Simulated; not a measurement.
**RhO2: one candidate of a structure search**

Aim: relax a trial structure of RhO2 and see where it ends.

Method: DFT PBE, scalar-relativistic, plane waves, PAW.

**1. Starting point**

The structure is hexagonal, space group P6/mmm (No. 191). The conventional cell has a = 3.137 Å, b = 3.137 Å, c = 19.000 Å, α = 90.00°, β = 90.00°, γ = 120.00°. Rh (site symmetry 6/mmm) has 2 O at 2.01 Å as nearest neighbours. O (site symmetry 6mm) is surrounded by 1 Rh at 2.01 Å.

Structure file:

```
CELL_PARAMETERS angstrom
3.13716 0.00000 0.00000
-1.56858 2.71686 0.00000
0.00000 0.00000 19.00000
ATOMIC_POSITIONS crystal
Rh 0.00000 0.00000 0.50000
O 0.00000 0.00000 0.39421
O 0.00000 0.00000 0.60579
```

The cell is invented: species swapped into a sheet modelled on a layer of CuF2, with Rh on the Cu sites and O on the F sites. Lengths come from tabulated atomic sizes and are only a guess.

Only a and b are periodic; c spans vacuum, so the box's volume, pressure and space group aren't properties of the sheet.

**2. A first look at the guess**

Input file input.yaml:

```yaml
crystal:
  lattice:
    - [3.13715725, 0.0, 0.0]
    - [-1.56857862, 2.71685748, 0.0]
    - [0.0, 0.0, 19.0]
  atoms:
    - { symbol: Rh, position: [0.0, 0.0, 0.5], spin: 1.0 }
    - { symbol: O, position: [0.0, 0.0, 0.39420921] }
    - { symbol: O, position: [0.0, 0.0, 0.60579079] }
  periodic: [true, true, false]
basis:
  ecutwfc: 420
kpoints:
  mp_grid: { grid: [6, 6, 1] }
hamiltonian:
  xc: pbe
scf:
  occupations: { method: gaussian, width: 0.1 }
  lower_state_search: "off"
output:
  forces: true
  stress: true
  eigenvalues: true
  populations: true
magnetization:
  spin_polarized: true
```

Started as:

```
dft run input.yaml --threads 1 --pin off --max-ram 2048MiB --backend cpu --events-out ev --progress --plain --runs-dir out
```

Standard output, shortened:

```text
Warning: crystal.periodic: the lattice vector that does not repeat stood 0.000° off the slab's normal, 19.000 Å along it as the deck builds it. The run solves the slab on a vector along the normal, 31.840 Å long, with every atom where it was (on the deck's vector they left 14.98 Å outside [...]
Warning: crystal.lattice misses the space group found at crystal.symmetry.tolerance 1.0e-5 in a digit that the deck types, which is why this is a warning: making the lattice exact moves one of its numbers by a whole unit of that number's last typed decimal, or more. The operation that it [...]
Warning: RAYON_NUM_THREADS=1 ignored (pool sized by the plan → 1); use --threads N
[...]
Pseudopotentials: kind: paw
Pseudopotential: Rh, paw, valence charge 17, recommended cutoff 420 eV (normal), Rh.paw
Pseudopotential: O, paw, valence charge 6, recommended cutoff 420 eV (normal), O.paw
Functional definition: PBE
[...]
Crystal: 3 atoms, lattice volume = 271.380 Å³
[...]
Free energy (F): -7529.852555 eV
[...]
E sigma→0 (E₀):  -7529.842004 eV
Entropy (-TS):   -0.021100 eV (-7.033 meV/atom)
Fermi energy:    -8.818556 eV
[...]
--- Forces (eV/Å), atoms counted from 1 ---
  atom   1  Rh     0.00000000     0.00000000     0.00000000
  atom   2  O     -0.00000000     0.00000000     5.60892631
  atom   3  O     -0.00000000     0.00000000    -5.60892631
[...]
--- 2D stress c σ (N/m, compression-positive) ---
       -3.052537       0.000000       0.000000
        0.000000      -3.052537       0.000000
        0.000000       0.000000       0.000000
  P = ½ c Tr σ = -3.0525 N/m
--- Band table (eV; the first three rows and the last of 14) ---
  k-point 0 ↑: bands = ["-87.6822", "-56.1030", "-55.1485", "-55.1485", "-25.4665", "-25.1172", "-12.9556", "-11.9754", "-11.0118", "-11.0118", "-10.5405", "-10.5405", "-10.4724", "-9.2362", "-9.2362", "-8.1475", "-8.1475", "-3.9775", "-1.5922"]
[...]
--- Löwdin populations: 3 sites ---
  site symbol       q [e]    m [muB]
     0     Rh     16.2940     0.3486
     1      O      6.2980     0.1688
     2      O      6.2980     0.1688
  spilling = 0.003792 (of n_electrons = 29.000000)
```

Wall time 12 s (1 thread of Arm Neoverse V1, shared host); peak memory 0.47 GiB.

Per atom:

```
atom  moment in the atom's sphere (μB)  Löwdin electrons
 Rh1                              0.28             16.29
  O2                              0.13              6.30
  O3                              0.13              6.30
```

The probe gives largest force 5.61 eV/Å, gap on this mesh none (metal). A guess like this is first relaxed loosely on the coarse mesh.

(Continued in part 2 of 4.)
